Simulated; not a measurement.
# BaRh2As2 (I4/mmm): equation of state, part 3 of 4

Aim: the bulk modulus of BaRh2As2 (I4/mmm) from energies at several volumes around the relaxed one, with shape and atoms relaxed at each.

DFT r²SCAN, scalar-relativistic, plane waves, PAW. Earlier steps stand in the parts before.

## 4. Scaling the volume by 0.960

input.yaml

```yaml
crystal:
  lattice:
    - [-2.001045159, 2.001045159, 6.4122149264]
    - [2.001045159, -2.001045159, 6.4122149264]
    - [2.001045159, 2.001045159, -6.4122149264]
  atoms:
    - { symbol: Ba, position: [0.0, 0.0, 0.0] }
    - { symbol: As, position: [0.3563714312, 0.3563714312, 0.0] }
    - { symbol: As, position: [0.6436285688, 0.6436285688, 0.0] }
    - { symbol: Rh, position: [0.75, 0.25, 0.5] }
    - { symbol: Rh, position: [0.25, 0.75, 0.5] }
basis:
  ecutwfc: 500
  ecutrho_ratio: 4
kpoints:
  mp_grid: { grid: [14, 14, 14] }
hamiltonian:
  xc: r2scan
scf:
  occupations: { method: gaussian, width: 0.05 }
output:
  forces: true
  stress: true
  eigenvalues: true
relax:
  f_tol: 0.01
  max_steps: 40
  cell: { stress_tol: 0.1, fix: [volume] }
```

Launch:

```bash
$ dft run input.yaml --threads 4 --pin off --max-ram 10240MiB --backend cpu --events-out ev --progress --plain --runs-dir out
```

The program printed:

```text
Warning: RAYON_NUM_THREADS=4 ignored (pool sized by the plan → 4); use --threads N
basis.fft_grid_basis auto: the FFT boxes are laid along the combinations [[1, 0, 1], [0, 1, 1], [0, 0, 1]] of the cell's own vectors, 4.002, 4.002 and 7.009 Å long. The dense box has 30×30×54 points. Along the cell's own vectors, as sized, it would have 54×54×54, 3.24 times as many. Of the 16 symmetry operations that the crystal satisfies within crystal.symmetry.tolerance (time reversal apart; of a slab, those that keep its plane) the dense box along the cell's own vectors carries 16, and the one as laid loses 12 of those. basis.fft_grid_basis: typed keeps the cell's own vectors: state it where this run's energies or levels are differenced outside the engine with another run's, or held beside a run that keeps those vectors.
Engine: dft, aarch64-unknown-linux-gnu
Pseudopotentials: kind: paw
Pseudopotential: Ba, paw, valence charge 10, recommended cutoff 500 eV (meta_gga), Ba.paw
Pseudopotential: As, paw, valence charge 15, recommended cutoff 500 eV (meta_gga), As.paw
Pseudopotential: Rh, paw, valence charge 17, recommended cutoff 500 eV (meta_gga), Rh.paw
Functional definition: r2SCAN
  parameter k0 = 0.174
  parameter k1 = 0.065
  parameter a1 = 4.9479
  exchange = r2scan_x(k0 = k0, k1 = k1, a1 = a1)
  correlation = r2scan_c
Crystal: 5 atoms, lattice volume = 102.703 Å³
Basis set: ecut = 500 eV, 2639 PW (Γ), FFT grids on a1+a3, a2+a3, a3, exchange–correlation on 120×120×216 points (64 copies of the dense FFT grid, shifted against one another)
Bands: 45, of which v1, the nominal top of the filled ones, is band 37 counted from 1 (36 counted from 0)
Symmetry: 16 space group operations
Space group: I4/mmm (ITA 139), of the structure as read, at distance tolerance 4.7e-5 Å
k-points: 244 of 2744
Non-local potential: Ba, projectors of the file, l = 0: 3, l = 1: 2, l = 2: 2, l = 3: 2
Non-local potential: As, projectors of the file, l = 0: 2, l = 1: 2, l = 2: 3, l = 3: 1
Non-local potential: Rh, projectors of the file, l = 0: 3, l = 1: 2, l = 2: 2, l = 3: 1
PAW form: soft (Blöchl's): semilocal exchange-correlation on the pseudo side does not see the compensation charge
PAW frozen core: Ba, regenerated for the run's functional (the file was generated under x = pbe(κ = 0.804, μ = 0.2195149727645171), c = pbe(β = 0.06672455060314922))
PAW frozen core: As, regenerated for the run's functional (the file was generated under x = pbe(κ = 0.804, μ = 0.2195149727645171), c = pbe(β = 0.06672455060314922))
PAW frozen core: Rh, regenerated for the run's functional (the file was generated under x = pbe(κ = 0.804, μ = 0.2195149727645171), c = pbe(β = 0.06672455060314922))
PAW one-centre angular grid: Ba, 302 points (default); XC on 160 Gauss nodes
PAW one-centre angular grid: As, 590 points (default); XC on 160 Gauss nodes
PAW one-centre angular grid: Rh, 590 points (default); XC on 160 Gauss nodes
Initial density: superposition of atomic densities (neutral atoms: chi_scale 0, normalization atom), corrected by the library's trained network
Initial wavefunctions: pseudopotential atomic-orbital guess
Functional: x = r2scan, c = r2scan; τ floored in thin density (d = 2e-4 eV/Å³)
SCF iter   1: F=—  HF=-28528.738695 eV  |F-HF|=—  |Δ(HF+E_count)|=         —  Δρ=6.98e-3  dr2=1.23e-1  dr2_τ=3.48e-2  ethr=1.77e-3  ⟨swp⟩=8.0  Hψ=46221  notcnv=0  defer=94
preconditioner: auto → Kerker (q_TF=auto, 2.583 Å⁻¹)  [metal: Δε(μ)=0.001 eV  Ē_g=9.373 eV  σ=0.050 eV  W_gap=0.01  n_scr=32 (ndim 8)  ℏωp=22.0 eV  f_vac=0.000  D(μ)=3.00/eV (n_scr^D=24)]
SCF iter   2: F=—  HF=-28528.817562 eV  |F-HF|=—  |Δ(HF+E_count)|=   7.89e-2  Δρ=4.58e-3  dr2=5.59e-2  dr2_τ=1.10e-3  ethr=1.66e-4  ⟨swp⟩=3.0  Hψ=20055  notcnv=0  defer=702
SCF iter   3: F=—  HF=-28528.808717 eV  |F-HF|=—  |Δ(HF+E_count)|=   8.85e-3  Δρ=1.66e-3  dr2=1.26e-2  dr2_τ=1.39e-4  ethr=7.55e-5  ⟨swp⟩=2.9  Hψ=16025  notcnv=0  defer=702
SCF iter   4: F=—  HF=-28528.806029 eV  |F-HF|=—  |Δ(HF+E_count)|=   2.69e-3  Δρ=8.41e-4  dr2=9.55e-4  dr2_τ=5.75e-5  ethr=1.70e-5  ⟨swp⟩=2.4  Hψ=17073  notcnv=0  defer=702
SCF iter   5: F=—  HF=-28528.806122 eV  |F-HF|=—  |Δ(HF+E_count)|=   9.30e-5  Δρ=4.94e-4  dr2=2.87e-4  dr2_τ=2.63e-5  ethr=1.29e-6  ⟨swp⟩=2.0  Hψ=17788  notcnv=0  defer=702
SCF iter   6: F=—  HF=-28528.806097 eV  |F-HF|=—  |Δ(HF+E_count)|=   2.56e-5  Δρ=1.59e-4  dr2=5.43e-5  dr2_τ=2.25e-6  ethr=3.88e-7  ⟨swp⟩=3.0  Hψ=18954  notcnv=0  defer=702
SCF iter   7: F=—  HF=-28528.806107 eV  |F-HF|=—  |Δ(HF+E_count)|=   1.03e-5  Δρ=4.97e-5  dr2=3.72e-6  dr2_τ=8.10e-8  ethr=7.34e-8  ⟨swp⟩=2.0  Hψ=15028  notcnv=0  defer=702
SCF iter   8: F=—  HF=-28528.806108 eV  |F-HF|=—  |Δ(HF+E_count)|=   1.24e-6  Δρ=1.16e-5  dr2=2.08e-7  dr2_τ=6.86e-9  ethr=5.03e-9  ⟨swp⟩=2.0  Hψ=14902  notcnv=0  defer=702
SCF iter   9: F=-28528.806108 eV  HF=-28528.806108 eV  |F-HF|=1.73e-9  |Δ(HF+E_count)|=   8.08e-8  Δρ=2.74e-6  dr2=1.23e-8  dr2_τ=2.31e-10  ethr=1.35e-10  ⟨swp⟩=11.4  Hψ=57600  notcnv=0
SCF 1 converged in 9 iterations: F = -28528.806108 eV  dr2 = 1.23e-8
relax step   1: F+E_penalty+E_count = -28528.80610841 eV  Δ(F+E_penalty+E_count) = +0.000e0 eV  max|allowed force component| = 2.631e-1 eV/Å  Δτ_max = 0.0000 Å  P = +4.327 GPa  Ω = 102.703 Å³  fix = [volume]  reactions: volume +4.327 GPa  (9 SCF iters, dr2 threshold 1.00e-7 eV, accepted)
Basis set: ecut = 500 eV, 2615 PW (Γ), FFT grids on a1+a3, a2+a3, a3, exchange–correlation on 120×120×216 points (64 copies of the dense FFT grid, shifted against one another)
Initial density: handed on by an earlier stage of this run
Initial wavefunctions: those handed on with the density
iter 1 solved again at ethr=1.18e-6 eV; its pass at ethr=3.10e-3 eV (dr2=8.74e-4 eV) is discarded
SCF iter   1: F=—  HF=-28528.807949 eV  |F-HF|=—  |Δ(HF+E_count)|=         —  Δρ=1.22e-3  dr2=7.97e-4  dr2_τ=3.12e-3  ethr=1.18e-6  ⟨swp⟩=3.0  Hψ=53852  notcnv=0
preconditioner: auto → Kerker (q_TF=auto, 2.583 Å⁻¹)  [metal: Δε(μ)=0.005 eV  Ē_g=9.266 eV  σ=0.050 eV  W_gap=0.05  n_scr=32 (ndim 8)  ℏωp=22.0 eV  f_vac=0.000  D(μ)=2.62/eV (n_scr^D=12)]
SCF iter   2: F=—  HF=-28528.810504 eV  |F-HF|=—  |Δ(HF+E_count)|=   2.56e-3  Δρ=7.24e-4  dr2=2.90e-4  dr2_τ=6.95e-6  ethr=1.08e-6  ⟨swp⟩=2.0  Hψ=19070  notcnv=0
SCF iter   3: F=—  HF=-28528.810529 eV  |F-HF|=—  |Δ(HF+E_count)|=   2.55e-5  Δρ=3.29e-4  dr2=1.77e-4  dr2_τ=1.50e-5  ethr=3.92e-7  ⟨swp⟩=2.0  Hψ=14604  notcnv=0
SCF iter   4: F=—  HF=-28528.810510 eV  |F-HF|=—  |Δ(HF+E_count)|=   1.97e-5  Δρ=9.24e-5  dr2=1.53e-5  dr2_τ=4.70e-7  ethr=2.39e-7  ⟨swp⟩=2.3  Hψ=15318  notcnv=0
SCF iter   5: F=—  HF=-28528.810509 eV  |F-HF|=—  |Δ(HF+E_count)|=   6.36e-7  Δρ=4.08e-5  dr2=2.38e-6  dr2_τ=4.23e-8  ethr=2.06e-8  ⟨swp⟩=2.0  Hψ=15310  notcnv=0
SCF iter   6: F=-28528.810509 eV  HF=-28528.810509 eV  |F-HF|=1.11e-8  |Δ(HF+E_count)|=   1.81e-8  Δρ=1.07e-5  dr2=1.86e-7  dr2_τ=2.90e-9  ethr=6.76e-10  ⟨swp⟩=4.3  Hψ=49919  notcnv=0
SCF 2 converged in 6 iterations: F = -28528.810509 eV  dr2 = 1.86e-7
relax step   2: F+E_penalty+E_count = -28528.81050888 eV  Δ(F+E_penalty+E_count) = -4.400e-3 eV  max|allowed force component| = 5.877e-2 eV/Å  Δτ_max = 0.0202 Å  P = +3.479 GPa  Ω = 102.703 Å³  energy of the carried Pulay correction = -1.254e-17 eV  fix = [volume]  reactions: volume +3.479 GPa  (6 SCF iters, dr2 threshold 5.00e-7 eV, accepted)
iter 1 solved again at ethr=2.86e-8 eV; its pass at ethr=3.10e-3 eV (dr2=2.12e-5 eV) is discarded
SCF iter   1: F=—  HF=-28528.810682 eV  |F-HF|=—  |Δ(HF+E_count)|=         —  Δρ=2.27e-4  dr2=1.92e-5  dr2_τ=5.07e-5  ethr=2.86e-8  ⟨swp⟩=2.6  Hψ=45400  notcnv=0
preconditioner: auto → Kerker (q_TF=auto, 2.583 Å⁻¹)  [metal: Δε(μ)=0.003 eV  Ē_g=9.274 eV  σ=0.050 eV  W_gap=0.04  n_scr=32 (ndim 8)  ℏωp=22.0 eV  f_vac=0.000  D(μ)=2.72/eV (n_scr^D=20)]
SCF iter   2: F=—  HF=-28528.810721 eV  |F-HF|=—  |Δ(HF+E_count)|=   3.89e-5  Δρ=1.34e-4  dr2=7.35e-6  dr2_τ=1.91e-7  ethr=2.60e-8  ⟨swp⟩=2.0  Hψ=15350  notcnv=0
SCF iter   3: F=—  HF=-28528.810722 eV  |F-HF|=—  |Δ(HF+E_count)|=   9.56e-7  Δρ=4.46e-5  dr2=2.67e-6  dr2_τ=2.34e-7  ethr=9.94e-9  ⟨swp⟩=2.0  Hψ=14632  notcnv=0
SCF iter   4: F=-28528.810721 eV  HF=-28528.810721 eV  |F-HF|=2.37e-8  |Δ(HF+E_count)|=   3.38e-7  Δρ=1.29e-5  dr2=1.76e-7  dr2_τ=7.54e-9  ethr=2.92e-10  ⟨swp⟩=3.7  Hψ=48553  notcnv=0
SCF 3 converged in 4 iterations: F = -28528.810721 eV  dr2 = 1.76e-7
relax step   3: F+E_penalty+E_count = -28528.81072126 eV  Δ(F+E_penalty+E_count) = -2.124e-4 eV  max|allowed force component| = 1.313e-3 eV/Å  Δτ_max = 0.0036 Å  P = +3.618 GPa  Ω = 102.703 Å³  energy of the carried Pulay correction = -7.525e-18 eV  fix = [volume]  reactions: volume +3.618 GPa  (4 SCF iters, dr2 threshold 2.16e-7 eV, accepted)
Initial wavefunctions: pseudopotential atomic-orbital guess (no wavefunctions were taken with the density)
iter 1 solved again at ethr=1.97e-6 eV; its pass at ethr=3.10e-3 eV (dr2=1.46e-3 eV) is discarded
SCF iter   1: F=—  HF=-28528.810422 eV  |F-HF|=—  |Δ(HF+E_count)|=         —  Δρ=1.76e-4  dr2=7.06e-7  dr2_τ=3.03e-8  ethr=1.97e-6  ⟨swp⟩=3.0  Hψ=74966  notcnv=0
eigensolver tolerance schedule: the retry pair's looser diagonalisation over-reported the residual by 2066.36 of it (diagonalisation noise at an unbounded share of the residual, at the tolerance the schedule requests for it); recorded, not acted on — ethr = c·dr2/N_el stays at c = 1.0e-1
preconditioner: auto → Kerker (q_TF=auto, 2.583 Å⁻¹)  [metal: Δε(μ)=0.003 eV  Ē_g=9.274 eV  σ=0.050 eV  W_gap=0.04  n_scr=32 (ndim 8)  ℏωp=22.0 eV  f_vac=0.000  D(μ)=2.71/eV (n_scr^D=20)]
SCF iter   2: F=—  HF=-28528.810647 eV  |F-HF|=—  |Δ(HF+E_count)|=   2.25e-4  Δρ=8.93e-5  dr2=2.32e-7  dr2_τ=2.43e-6  ethr=9.54e-10  ⟨swp⟩=2.7  Hψ=23797  notcnv=0
SCF iter   3: F=—  HF=-28528.810726 eV  |F-HF|=—  |Δ(HF+E_count)|=   7.96e-5  Δρ=6.69e-6  dr2=3.03e-8  dr2_τ=8.98e-9  ethr=3.14e-10  ⟨swp⟩=2.0  Hψ=15632  notcnv=0
SCF iter   4: F=—  HF=-28528.810726 eV  |F-HF|=—  |Δ(HF+E_count)|=   1.36e-7  Δρ=2.97e-6  dr2=8.67e-9  dr2_τ=2.14e-9  ethr=4.09e-11  ⟨swp⟩=2.2  Hψ=16353  notcnv=0
SCF iter   5: F=—  HF=-28528.810726 eV  |F-HF|=—  |Δ(HF+E_count)|=   4.93e-8  Δρ=1.00e-6  dr2=1.76e-9  dr2_τ=2.04e-10  ethr=1.17e-11  ⟨swp⟩=1.8  Hψ=11543  notcnv=0
SCF iter   6: F=—  HF=-28528.810726 eV  |F-HF|=—  |Δ(HF+E_count)|=   3.48e-9  Δρ=3.98e-7  dr2=2.53e-10  dr2_τ=1.73e-11  ethr=2.38e-12  ⟨swp⟩=2.3  Hψ=14475  notcnv=0
SCF iter   7: F=-28528.810726 eV  HF=-28528.810726 eV  |F-HF|=2.91e-11  |Δ(HF+E_count)|=  9.09e-11  Δρ=1.15e-7  dr2=2.00e-11  dr2_τ=8.05e-13  ethr=1.00e-12  ⟨swp⟩=5.0  Hψ=39875  notcnv=0
SCF 4 converged in 7 iterations: F = -28528.810726 eV  dr2 = 2.00e-11
relax step   4: F+E_penalty+E_count = -28528.81072636 eV  Δ(F+E_penalty+E_count) = -5.101e-6 eV  max|allowed force component| = 1.246e-3 eV/Å  Δτ_max = 0.0000 Å  P = +3.618 GPa  Ω = 102.703 Å³  fix = [volume]  reactions: volume +3.618 GPa  stress off target by 3.55e-3 GPa on what of the cell is left free  SCF on the basis re-selected at this cell (its energy is not comparable with the rows above)  (7 SCF iters)
basis re-selected at this cell: Δ(F+E_penalty+E_count) = -5.101e-6 eV, ΔP = -0.000 GPa vs the last step (what re-selecting the basis moved, of the pressure what is left beyond the Pulay correction that the steps carried, after the strain that the cell walked since its last selection, with what the two solves' SCF thresholds leave and, on support functions, any second-order correction that the steps lacked; it is no measure of the basis error at this ecutwfc). This SCF's stress stands 3.55e-3 GPa from its target on what of the cell is left free (relax.cell.stress_tol is 1.00e-1 GPa) and its largest allowed force component is 1.25e-3 eV/Å (relax.f_tol is 1.00e-2 eV/Å): within both
SCF converged after 7 iterations
Free energy (F): -28528.810726 eV
Harris-Foulkes:  -28528.810726 eV  (|F-HF|=2.91e-11)
Internal energy: -28528.807334 eV  (E = F + TS)
E sigma→0 (E₀):  -28528.809030 eV
Entropy (-TS):   -0.003392 eV (-0.678 meV/atom)
Fermi energy:    14.643230 eV
--- Per-component energies (eV) ---
  E_band       = -844.372030
  E_kinetic    = 1531.002644
  E_local      = -9972.775228  (includes V_loc(G=0)·N_el)
  E_nonlocal   = -569.651129
  E_hartree    = 4604.660543
  E_xc         = -742.855024
  E_vxc        = -950.488408  (∫ρ·V_xc dr)
  E_paw        = -16159.410115  (= ΣΔE_a)
  E_vpaw       = -150.895765  (= ΣTr[D̂ρ^β])
  E_aug_tail   = 0.001211  (compensation charges beyond the density's cutoff)
  E_vtau       = 59.113671  (kinetic-family band-sum trace: ∫τ·v_τ [+ j·A + Jᵃ·Aᵃ] dr)
  E_ewald      = -7216.195920
  E_core_change = -3.584318  (= ΣΔE_core)
  E_smearing   = -0.003392  (= −TS)
  E_closure    = -0.000000  (closes the sum)
  Σ components = -28528.810726   (vs F -28528.810726, Δ=0.00e0)
--- Forces (eV/Å), atoms counted from 1 ---
  atom   1  Ba     0.00000000     0.00000000     0.00000000
  atom   2  As     0.00000000     0.00000000    -0.00124560
  atom   3  As     0.00000000     0.00000000     0.00124560
  atom   4  Rh     0.00000000     0.00000000     0.00000000
  atom   5  Rh     0.00000000    -0.00000000     0.00000000
  max |Σ_I F_I| component: 8.67e-19 eV/Å
--- Stress (GPa, compression-positive) ---
        3.619824       0.000000      -0.000000
        0.000000       3.619824       0.000000
       -0.000000      -0.000000       3.614497
  P = ⅓ Tr σ = 3.6180 GPa (36.180 kbar)
--- Band table (eV; the first three rows and the last of 244) ---
  k-point 0: bands = ["-66.6184", "-66.5747", "-33.8909", "-33.8909", "-33.6707", "-33.6626", "-33.6626", "-33.6159", "-22.2224", "-22.2171", "-22.2123", "-22.2123", "-22.2117", "-22.2105", "-22.2095", "-22.2095", "-22.1963", "-22.1934", "-14.5308", "0.2434", "0.8208", "0.8208", "1.3529", "2.9397", "8.1034", "9.1253", "9.1253", "9.2065", "9.5979", "10.9767", "10.9767", "12.1951", "12.2279", "13.2188", "13.6757", "13.6757", "14.5845", "14.9369", "16.6920", "16.9023", "16.9023", "17.3455", "18.8556", "19.7361", "19.7900"]
  k-point 1: bands = ["-66.6173", "-66.5757", "-33.8924", "-33.8786", "-33.6756", "-33.6692", "-33.6615", "-33.6172", "-22.2222", "-22.2172", "-22.2126", "-22.2123", "-22.2117", "-22.2106", "-22.2097", "-22.2095", "-22.1962", "-22.1933", "-14.5247", "0.2759", "0.6574", "0.7881", "1.5521", "2.9147", "8.2249", "9.0092", "9.1914", "9.2403", "9.7019", "10.8149", "11.0032", "12.2060", "12.2201", "13.1156", "13.4411", "13.5318", "14.6728", "14.9375", "16.3094", "16.7729", "17.0448", "17.6781", "19.0192", "19.6052", "19.9561"]
  k-point 2: bands = ["-66.6143", "-66.5787", "-33.8968", "-33.8441", "-33.7121", "-33.6652", "-33.6583", "-33.6208", "-22.2218", "-22.2174", "-22.2131", "-22.2124", "-22.2116", "-22.2110", "-22.2104", "-22.2097", "-22.1960", "-22.1932", "-14.5078", "0.3656", "0.4173", "0.6982", "1.8935", "2.8502", "8.4968", "8.8151", "9.3667", "9.3828", "9.9531", "10.3694", "11.0183", "12.1449", "12.2321", "12.8519", "12.9574", "13.2113", "14.8038", "14.9178", "15.5954", "16.7820", "17.4266", "17.9436", "19.1530", "19.2754", "19.9762"]
  k-point 243: bands = ["-66.6184", "-66.5747", "-33.8909", "-33.8909", "-33.6707", "-33.6626", "-33.6626", "-33.6159", "-22.2225", "-22.2170", "-22.2117", "-22.2117", "-22.2117", "-22.2106", "-22.2101", "-22.2101", "-22.1956", "-22.1940", "-14.5300", "-0.0443", "0.8250", "0.8250", "2.2245", "2.3648", "8.2073", "8.9983", "8.9983", "9.0265", "9.5990", "11.0409", "11.0409", "12.0227", "13.2218", "13.3508", "13.8443", "14.0307", "14.0307", "14.5845", "15.6664", "16.7347", "16.7347", "18.7637", "19.0743", "19.6399", "19.6623"]
--- Relaxed structure (3 steps of the walk, 3 accepted, 1 SCFs on fresh bases) ---
  F+E_penalty+E_count = -28528.81072636 eV   max|allowed force component| = 1.246e-3 eV/Å   (the final SCF, on the basis selected at the relaxed cell)
  cell:  # Å, volume = 102.7027 Å³
    - [-2.004621302366508, 2.004621302366508, 6.38935719664065]
    - [2.004621302366508, -2.004621302366508, 6.38935719664065]
    - [2.004621302366508, 2.004621302366508, -6.38935719664065]
  atoms:
    - { symbol: Ba, position: [-6.7633551584285525e-21, -6.7633551584286255e-21, -1.7745393296063874e-35] }
    - { symbol: As, position: [0.3576699179018632, 0.3576699179018632, -4.492264139683469e-35] }
    - { symbol: As, position: [0.6423300820981369, 0.6423300820981369, -9.939976789280592e-35] }
    - { symbol: Rh, position: [0.7499999999999999, 0.25000000000000006, 0.49999999999999994] }
    - { symbol: Rh, position: [0.25000000000000006, 0.7499999999999999, 0.49999999999999994] }
```

It took 2.5 min on 4 threads of Arm Neoverse V1, shared host; peak memory 1.4 GiB.

How the relaxation went:

| step | energy from step 1 (meV/atom) | largest force component (eV/Å) | pressure (GPa) | volume (Å³/atom) |
| --- | --- | --- | --- | --- |
| 1 | 0.0 | 0.263 | 4.33 | 20.541 |
| 2 | -0.9 | 0.059 | 3.48 | 20.541 |
| 3 | -0.9 | 0.001 | 3.62 | 20.541 |
| 4 | -0.9 | 0.001 | 3.62 | 20.541 |

Step 1 is the start. Step 4 repeats the geometry before it on a plane-wave basis chosen anew for the final cell, which leaves the energy as it was. The run keeps the 16 symmetry operations that it found, so it can't reach a distortion that breaks them.

In short: volume 20.541 Å³/atom, pressure 3.62 GPa, metallic.

[end of part 3 of 4]
